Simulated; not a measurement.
# ReOs: from a guess to a relaxed structure, part 2 of 3

The task: take a trial cell of ReOs to zero force and stress.

DFT PBE, scalar-relativistic, plane waves, PAW.

## Step 4: Spin check on a coarse mesh

File input.yaml:

```yaml
crystal:
  lattice:
    - [3.2714084228, 0.0, 0.0]
    - [0.0, 3.2714084228, 0.0]
    - [0.0, 0.0, 5.6036143814]
  atoms:
    - { symbol: Re, position: [0.0, 0.5, 0.3682884353], spin: 1.0 }
    - { symbol: Re, position: [0.5, 0.0, 0.6317115647], spin: 1.0 }
    - { symbol: Os, position: [0.0, 0.5, 0.8785537807], spin: 1.0 }
    - { symbol: Os, position: [0.5, 0.0, 0.1214462193], spin: 1.0 }
basis:
  ecutwfc: 420
kpoints:
  mp_grid: { grid: [6, 6, 4] }
hamiltonian:
  xc: pbe
scf:
  occupations: { method: gaussian, width: 0.1 }
  lower_state_search: "off"
output:
  forces: true
  stress: true
  eigenvalues: true
  populations: true
magnetization:
  spin_polarized: true
```

On the command line:

```
dft run input.yaml --threads 1 --pin off --max-ram 2560MiB --backend cpu --events-out ev --progress --plain --runs-dir out
```

Standard output, shortened:

```text
[...]
SCF converged after 15 iterations
Magnetization: 0.7664 μB (31.3832 up, 30.6168 down)
Absolute magnetization: 0.7944 μB (∫|ρ↑−ρ↓|, with the PAW one-centre terms)
Spin contamination: 0.0328 ħ² per cell (⟨S²⟩ above its minimum at these occupations)
[...]
        0.280014       0.000000       0.000000
        0.000000       0.280014       0.000000
        0.000000       0.000000       0.356257
  P = ⅓ Tr σ = 0.3054 GPa (3.054 kbar)
--- Band table (eV; the first three rows and the last of 60) ---
[...]
--- Löwdin populations: 4 sites ---
  site symbol       q [e]    m [muB]
     0     Re     14.8426     0.0030
     1     Re     14.8426     0.0030
     2     Os     15.8046     0.3805
     3     Os     15.8046     0.3805
  spilling = 0.011383 (of n_electrons = 62.000000)
```

It took 11 s on 1 thread of AMD EPYC 7R13 (Zen 3), shared host; peak memory 0.44 GiB.

By site:

```
atom  moment in the atom's sphere (μB)  Löwdin electrons
 Re1                              0.00             14.84
 Re2                              0.00             14.84
 Os3                              0.34             15.80
 Os4                              0.34             15.80
```

The Löwdin counts miss 0.71 of the 62 electrons, which the atomic orbitals do not span, so they are no charges.

The same cell is solved with trial moments on Os and Re. The largest site moment that stays is 0.34 μB and the cell's total 0.77 μB. The workflow keeps spin only above 0.25 μB on a site, so spin is kept from here on.

## Step 5: Final relaxation

The end of the coarse run is made exact in the group found at a tolerance of 0.06 Å and reduced to its primitive cell.

File input.yaml:

```yaml
crystal:
  lattice:
    - [3.2714084228, 0.0, 0.0]
    - [0.0, 3.2714084228, 0.0]
    - [0.0, 0.0, 5.6036143814]
  atoms:
    - { symbol: Re, position: [0.0, 0.5, 0.3682884353] }
    - { symbol: Re, position: [0.5, 0.0, 0.6317115647] }
    - { symbol: Os, position: [0.0, 0.5, 0.8785537807], spin: 0.38 }
    - { symbol: Os, position: [0.5, 0.0, 0.1214462193], spin: 0.38 }
basis:
  ecutwfc: 420
kpoints:
  mp_grid: { grid: [14, 14, 8] }
hamiltonian:
  xc: pbe
scf:
  occupations: { method: gaussian, width: 0.1 }
output:
  forces: true
  stress: true
  eigenvalues: true
  populations: true
  write_density: true
  write_potential: true
  elf: true
  volumetric_format: npy
magnetization:
  spin_polarized: true
relax:
  adjacent_minimum: "off"
  f_tol: 0.01
  max_steps: 80
  cell: { stress_tol: 0.05 }
```

On the command line:

```
dft run input.yaml --threads 1 --pin off --max-ram 2560MiB --backend cpu --events-out ev --progress --plain --runs-dir out
```

Standard output:

```text
Warning: RAYON_NUM_THREADS=1 ignored (pool sized by the plan → 1); use --threads N
[... 9 set-up lines as earlier in the session ...]
Crystal: 4 atoms, lattice volume = 59.971 Å³
Basis set: ecut = 420 eV, 1195 PW (Γ), exchange–correlation on 48×48×80 points (8 copies of the dense FFT grid, shifted against one another)
Bands: 38, of which v1, the nominal top of the filled ones, is band 31 counted from 1 (30 counted from 0)
[... 1 set-up line as earlier in the session ...]
Space group: P4/nmm (ITA 129), of the structure as read, at distance tolerance 3.9e-5 Å
Magnetic group: BNS 129.411 (UNI 1071), of the structure as read, at distance tolerance 3.9e-5 Å
k-points: 180 of 1568
[... 5 set-up lines as earlier in the session ...]
Initial density: superposition of atomic densities (chi_scale 0.1, normalization cell)
Starting moments: Σ|m| = 0.76 μB on 2 of 4 sites
[... 2 set-up lines as earlier in the session ...]
SCF iter   1: F=—  HF=-44503.934772 eV  |F-HF|=—  |Δ(HF+E_count)|=         —  Δρ=3.31e-2 (↑3.30e-2 ↓3.31e-2)  dr2=2.18e0  dr2_m=1.69e-2  M=0.495 μB ∫|m|=0.575 μB  β_m=0.30  ethr=3.10e-3  ⟨swp⟩=4.9  Hψ=43259  notcnv=0
Mixer restart at iter 1: flushing history
preconditioner: auto → Kerker (q_TF=auto, 2.743 Å⁻¹)  [metal: Δε(μ)=0.002 eV  Ē_g=5.755 eV  σ=0.100 eV  W_gap=0.01  n_scr=20 (ndim 8)  ℏωp=26.3 eV  f_vac=0.000  D(μ)=4.64/eV (n_scr^D=46)]
spin=Collinear: Kerker preconditioning applied to the charge; magnetization (m = ρ↑ − ρ↓) channel mixes plain (no charge-response kernel on spin).
SCF iter   2: F=—  HF=-44503.331625 eV  |F-HF|=—  |Δ(HF+E_count)|=   6.03e-1  Δρ=2.43e-2 (↑2.35e-2 ↓2.43e-2)  dr2=1.06e0  dr2_m=1.11e-2  M=0.503 μB ∫|m|=0.578 μB  β_m=0.64  ethr=3.10e-3  ⟨swp⟩=2.0  Hψ=18302  notcnv=0  defer=445
SCF iter   3: F=—  HF=-44503.198102 eV  |F-HF|=—  |Δ(HF+E_count)|=   1.34e-1  Δρ=5.21e-3 (↑5.19e-3 ↓5.21e-3)  dr2=1.06e-1  dr2_m=1.13e-3  M=0.511 μB ∫|m|=0.582 μB  β_m=0.82  ethr=1.71e-3  ⟨swp⟩=2.3  Hψ=22509  notcnv=0  defer=466
SCF iter   4: F=—  HF=-44503.208348 eV  |F-HF|=—  |Δ(HF+E_count)|=         —  Δρ=1.35e-3 (↑1.08e-3 ↓1.35e-3)  dr2=2.43e-3  dr2_m=1.64e-4  M=0.526 μB ∫|m|=0.598 μB  β_m=0.82  ethr=1.71e-4  ⟨swp⟩=2.0  Hψ=19067  notcnv=0  defer=464
Mixer restart at iter 4: flushing history
SCF iter   5: F=—  HF=-44503.208853 eV  |F-HF|=—  |Δ(HF+E_count)|=   5.05e-4  Δρ=5.78e-4 (↑4.98e-4 ↓5.78e-4)  dr2=3.36e-4  dr2_m=8.40e-5  M=0.536 μB ∫|m|=0.611 μB  β_m=0.91  ethr=3.92e-6  ⟨swp⟩=2.1  Hψ=19779  notcnv=0  defer=458
SCF iter   6: F=—  HF=-44503.208875 eV  |F-HF|=—  |Δ(HF+E_count)|=   2.24e-5  Δρ=2.10e-4 (↑1.19e-4 ↓2.10e-4)  dr2=2.35e-5  dr2_m=1.11e-5  M=0.545 μB ∫|m|=0.622 μB  β_m=0.96  ethr=5.42e-7  ⟨swp⟩=2.2  Hψ=20109  notcnv=0  defer=458
SCF iter   7: F=—  HF=-44503.208879 eV  |F-HF|=—  |Δ(HF+E_count)|=   3.62e-6  Δρ=8.47e-5 (↑8.47e-5 ↓5.02e-5)  dr2=2.26e-6  dr2_m=2.30e-6  M=0.549 μB ∫|m|=0.628 μB  β_m=0.98  ethr=3.79e-8  ⟨swp⟩=2.0  Hψ=23496  notcnv=0  defer=458
SCF iter   8: F=—  HF=-44503.208880 eV  |F-HF|=—  |Δ(HF+E_count)|=   1.28e-6  Δρ=2.71e-5 (↑2.71e-5 ↓1.02e-5)  dr2=3.58e-7  dr2_m=1.67e-7  M=0.550 μB ∫|m|=0.630 μB  β_m=0.99  ethr=3.65e-9  ⟨swp⟩=2.0  Hψ=24243  notcnv=0  defer=458
SCF iter   9: F=—  HF=-44503.208880 eV  |F-HF|=—  |Δ(HF+E_count)|=   8.61e-9  Δρ=3.92e-6 (↑2.56e-6 ↓3.92e-6)  dr2=4.93e-8  dr2_m=5.05e-10  M=0.550 μB ∫|m|=0.631 μB  β_m=0.99  ethr=5.78e-10  ⟨swp⟩=2.0  Hψ=23769  notcnv=0  defer=458
SCF iter  10: F=—  HF=-44503.208880 eV  |F-HF|=—  |Δ(HF+E_count)|=   1.08e-8  Δρ=1.01e-6 (↑8.08e-7 ↓1.01e-6)  dr2=4.53e-9  dr2_m=5.42e-11  M=0.551 μB ∫|m|=0.631 μB  β_m=1.00  ethr=7.95e-11  ⟨swp⟩=2.1  Hψ=17565  notcnv=0  defer=458
SCF iter  11: F=-44503.208880 eV  HF=-44503.208880 eV  |F-HF|=2.55e-10  |Δ(HF+E_count)|=  1.02e-10  Δρ=2.48e-7 (↑2.22e-7 ↓2.48e-7)  dr2=2.86e-10  dr2_m=3.55e-12  M=0.550 μB ∫|m|=0.631 μB  ethr=7.31e-12  ⟨swp⟩=9.0  Hψ=66432  notcnv=0
SCF 1 converged in 11 iterations: F = -44503.208880 eV  dr2 = 2.86e-10
relax step   1: F+E_penalty+E_count = -44503.20888027 eV  Δ(F+E_penalty+E_count) = +0.000e0 eV  max|allowed force component| = 6.434e-2 eV/Å  Δτ_max = 0.0000 Å  P = -0.022 GPa  Ω = 59.971 Å³  (11 SCF iters, dr2 threshold 1.00e-7 eV, accepted)
[... from here on, the SCF cycles and remarks between the steps are left out ...]
relax step   2: F+E_penalty+E_count = -44503.20461223 eV  Δ(F+E_penalty+E_count) = +4.268e-3 eV  max|allowed force component| = 2.829e-2 eV/Å  Δτ_max = 0.0082 Å  P = -0.129 GPa  Ω = 59.875 Å³  energy of the carried Pulay correction = +7.298e-5 eV  (7 SCF iters, dr2 threshold 4.00e-7 eV, rejected (line search))
relax step   3: F+E_penalty+E_count = -44503.21342110 eV  Δ(F+E_penalty+E_count) = -4.541e-3 eV  max|allowed force component| = 3.452e-2 eV/Å  Δτ_max = 0.0051 Å  P = +0.017 GPa  Ω = 59.909 Å³  energy of the carried Pulay correction = +4.658e-5 eV  (11 SCF iters, accepted)
relax step   4: F+E_penalty+E_count = -44503.21354912 eV  Δ(F+E_penalty+E_count) = -1.280e-4 eV  max|allowed force component| = 1.951e-2 eV/Å  Δτ_max = 0.0031 Å  P = -0.201 GPa  Ω = 59.952 Å³  energy of the carried Pulay correction = +1.384e-5 eV  (8 SCF iters, dr2 threshold 7.45e-8 eV, accepted)
relax step   5: F+E_penalty+E_count = -44503.21364589 eV  Δ(F+E_penalty+E_count) = -9.677e-5 eV  max|allowed force component| = 8.186e-3 eV/Å  Δτ_max = 0.0050 Å  P = +0.245 GPa  Ω = 59.886 Å³  energy of the carried Pulay correction = +6.457e-5 eV  (8 SCF iters, dr2 threshold 2.33e-7 eV, accepted)
relax step   6: F+E_penalty+E_count = -44503.21366246 eV  Δ(F+E_penalty+E_count) = -1.657e-5 eV  max|allowed force component| = 1.540e-3 eV/Å  Δτ_max = 0.0014 Å  P = -0.003 GPa  Ω = 59.925 Å³  energy of the carried Pulay correction = +3.483e-5 eV  (7 SCF iters, dr2 threshold 2.74e-7 eV, accepted)
relax step   7: F+E_penalty+E_count = -44503.21360218 eV  Δ(F+E_penalty+E_count) = +6.028e-5 eV  max|allowed force component| = 1.512e-3 eV/Å  Δτ_max = 0.0000 Å  P = -0.002 GPa  Ω = 59.925 Å³  stress off target by 1.19e-2 GPa  SCF on the basis re-selected at this cell (its energy is not comparable with the rows above)  (7 SCF iters)
basis re-selected at this cell: Δ(F+E_penalty+E_count) = +6.028e-5 eV, ΔP = +0.001 GPa vs the last step (what re-selecting the basis moved, of the pressure what is left beyond the Pulay correction that the steps carried, after the strain that the cell walked since its last selection, with what the two solves' SCF thresholds leave and, on support functions, any second-order correction that the steps lacked; it is no measure of the basis error at this ecutwfc). This SCF's stress stands 1.19e-2 GPa from its target on what of the cell is left free (relax.cell.stress_tol is 5.00e-2 GPa) and its largest allowed force component is 1.51e-3 eV/Å (relax.f_tol is 1.00e-2 eV/Å): within both
SCF converged after 7 iterations
Magnetization: 0.5096 μB (31.2548 up, 30.7452 down)
Absolute magnetization: 0.5826 μB (∫|ρ↑−ρ↓|, with the PAW one-centre terms)
Spin contamination: 0.0246 ħ² per cell (⟨S²⟩ above its minimum at these occupations)
Per-site moments (μB) at R_I (Å): [(-0.013906944100576104, 1.113003996268118), (-0.013906944100576137, 1.113003996268118), (0.24564242020794105, 1.1011036634148188), (0.24564242020794103, 1.1011036634148188)]
Free energy (F): -44503.213602 eV
Harris-Foulkes:  -44503.213602 eV  (|F-HF|=0.00e0)
Internal energy: -44503.192173 eV  (E = F + TS)
E sigma→0 (E₀):  -44503.202888 eV
Entropy (-TS):   -0.021429 eV (-5.357 meV/atom)
Fermi energy:    24.171598 eV
--- Per-component energies (eV) ---
  E_band       = -341.351927
  E_kinetic    = 2203.070049
  E_local      = -3294.282746  (includes V_loc(G=0)·N_el)
  E_nonlocal   = 94.087418
  E_hartree    = 1267.749015
  E_xc         = -1339.605895
  E_vxc        = -1173.952715  (∫ρ·V_xc dr)
  E_paw        = -35341.647212  (= ΣΔE_a)
  E_vpaw       = -705.771667  (= ΣTr[D̂ρ^β])
  E_aug_tail   = -0.000265  (compensation charges beyond the density's cutoff)
  E_ewald      = -8092.562537
  E_smearing   = -0.021429  (= −TS)
  E_closure    = 0.000000  (closes the sum)
  Σ components = -44503.213602   (vs F -44503.213602, Δ=0.00e0)
--- Forces (eV/Å), atoms counted from 1 ---
  atom   1  Re     0.00000000     0.00000000    -0.00151246
  atom   2  Re     0.00000000     0.00000000     0.00151246
  atom   3  Os     0.00000000     0.00000000     0.00025437
  atom   4  Os     0.00000000     0.00000000    -0.00025437
  max |Σ_I F_I| component: 4.34e-19 eV/Å
--- Stress (GPa, compression-positive) ---
        0.002675       0.000000       0.000000
        0.000000       0.002675       0.000000
        0.000000       0.000000      -0.011875
  P = ⅓ Tr σ = -0.0022 GPa (-0.022 kbar)
--- Band table (eV; the first three rows and the last of 360) ---
  k-point 0 ↑: bands = ["-62.2946", "-62.2143", "-56.3676", "-56.2884", "-21.9665", "-21.9665", "-21.7284", "-21.5674", "-21.5674", "-21.5313", "-18.3763", "-18.3763", "-18.2563", "-18.0141", "-18.0141", "-17.9357", "13.6642", "17.0570", "17.4629", "18.7230", "18.7296", "20.1535", "20.5201", "20.6421", "21.3004", "21.3004", "21.3741", "21.3741", "22.3488", "22.3488", "23.2000", "23.2672", "23.4904", "25.4949", "27.1485", "27.1485", "27.5757", "28.2220"]
[... 3 lines left out ...]
--- Relaxed structure (6 steps of the walk, 5 accepted, 1 SCFs on fresh bases) ---
  F+E_penalty+E_count = -44503.21360218 eV   max|allowed force component| = 1.512e-3 eV/Å   (the final SCF, on the basis selected at the relaxed cell)
  cell:  # Å, volume = 59.9248 Å³
    - [3.2599138871743527, 3.018078974250357e-35, 0.0]
    - [5.030131623750594e-35, 3.2599138871743527, 0.0]
    - [0.0, 0.0, 5.638899754048783]
  atoms:
    - { symbol: Re, position: [-4.599342468418276e-37, 0.5, 0.3680550654472783] }
    - { symbol: Re, position: [0.5, 2.012212329932994e-37, 0.6319449345527218] }
    - { symbol: Os, position: [4.599342468418263e-37, 0.5, 0.8806454506135794] }
    - { symbol: Os, position: [0.5, -1.437294521380713e-37, 0.11935454938642066] }
--- Löwdin populations: 4 sites ---
  site symbol       q [e]    m [muB]
     0     Re     14.8427    -0.0179
     1     Re     14.8427    -0.0179
     2     Os     15.8063     0.2757
     3     Os     15.8063     0.2757
  spilling = 0.011323 (of n_electrons = 62.000000)
```

Wall time 5.2 min (1 thread of AMD EPYC 7R13 (Zen 3), shared host); peak memory 0.83 GiB.

Relaxation path:

```csv
step,E - E(step 1) (eV/cell),largest force component (eV/Å),pressure (GPa),volume (Å³)
1,0.0000,0.0643,-0.02,59.97
2,0.0043,0.0283,-0.13,59.87
3,-0.0045,0.0345,0.02,59.91
4,-0.0047,0.0195,-0.20,59.95
5,-0.0048,0.0082,0.24,59.89
6,-0.0048,0.0015,0.00,59.92
7,-0.0047,0.0015,0.00,59.92
```

Step 1 is the start. Step 7 repeats the geometry before it on a plane-wave basis chosen anew for that cell, so its energy need not be comparable with the rows above. Step 2 was tried and not accepted.

|  | before | after | change |
| --- | --- | --- | --- |
| a (Å) | 3.271 | 3.260 | -0.4 % |
| b (Å) | 3.271 | 3.260 | -0.4 % |
| c (Å) | 5.604 | 5.639 | +0.6 % |
| volume (Å³/atom) | 14.99 | 14.98 | -0.1 % |
| shortest distance (Å) | 2.684 | 2.669 | -0.5 % |
| space group (0.01 Å) | P4/nmm | P4/nmm | same |

Forces and stress were held to the start's 16 operations: a distortion of lower symmetry was not tested.

By site:

```
atom  moment in the atom's sphere (μB)  Löwdin electrons
 Re1                             -0.01             14.84
 Re2                             -0.01             14.84
 Os3                              0.25             15.81
 Os4                              0.25             15.81
```

The Löwdin counts miss 0.70 of the 62 electrons, which the atomic orbitals do not span, so they are no charges.

Density in a lattice plane of the grid's cell (edges 3.26 and 5.64 Å, at 0.000 of the third edge), which holds Re and Os.

Ten even steps from ' ' (0.24 e/Å³) to '@' (7.87 e/Å³):
```
              ..            
                            
                            
                            
          ..------..        
        ..==######==..      
        --**%%%%%%**--      
        ::**%%%%%%**::      
        ..==**##**==..      
          ..::::::..        
                            
                            
                            
                            
          ..::--::..        
        ..==######==..      
        --##@@@@@@##--      
      ..--##@@@@@@##--..    
        ::++##%%##++::      
          ..--==--..        
```
Columns run along the first of these edges and rows up along the second, over one cell in 14 and 20 even steps from the bottom left corner. Atoms in the plane (fractional): Re at (0.50, 0.63), Os at (0.50, 0.12).

ELF in the same plane.

Ten even steps from ' ' (0.17) to '@' (0.73):
```
::::::::..::------::..::::::
..::::::----======----::::::
::::::::--------------::::::
::::::::....::::::....::::::
--::....::++######++::....::
--::    ++@@@@%%@@@@++    ::
::..  ..**@@**--**@@**..  ..
--..  ..**@@##++##@@**..  ..
----....==%%@@@@@@%%==....--
==--::....--++**++--....::--
--------....      ....------
----------::::::::::--------
::----------::::::----------
--------::..::::::..::------
----::::::==******==::::::--
::::....==%%@@@@@@%%==....::
::....::##@@**==**@@##::....
....  ::##@@**--**@@##::  ..
::......++%%%%%%%%%%++......
::::....::++##%%##++::....::
```
Columns run along the first of these edges and rows up along the second, over one cell in 14 and 20 even steps from the bottom left corner. Atoms in the plane (fractional): Re at (0.50, 0.63), Os at (0.50, 0.12).

Both are smooth fields of the valence electrons: close to the nuclei they are not physical.

Spin density (up less down) in a lattice plane of the grid's cell (edges 3.26 and 5.64 Å, at 0.000 of the third edge), which holds Re and Os.

Ten even steps from '0' (-0.01 e/Å³) to '9' (0.18 e/Å³):
```
00000000000000
00000000000000
00000000000000
00000000000000
00000000000000
00000000000000
00000000000000
00000000000000
00000000000000
00000000000000
00000000000000
00000000000000
00000000000000
00000000000000
00011111111100
00124421244210
00249843489420
00259943499520
00125521255210
00011111111100
```
Columns run along the first of these edges and rows up along the second, over one cell in 14 and 20 even steps from the bottom left corner. Atoms in the plane (fractional): Re at (0.50, 0.63), Os at (0.50, 0.12).

[end of part 2 of 3]
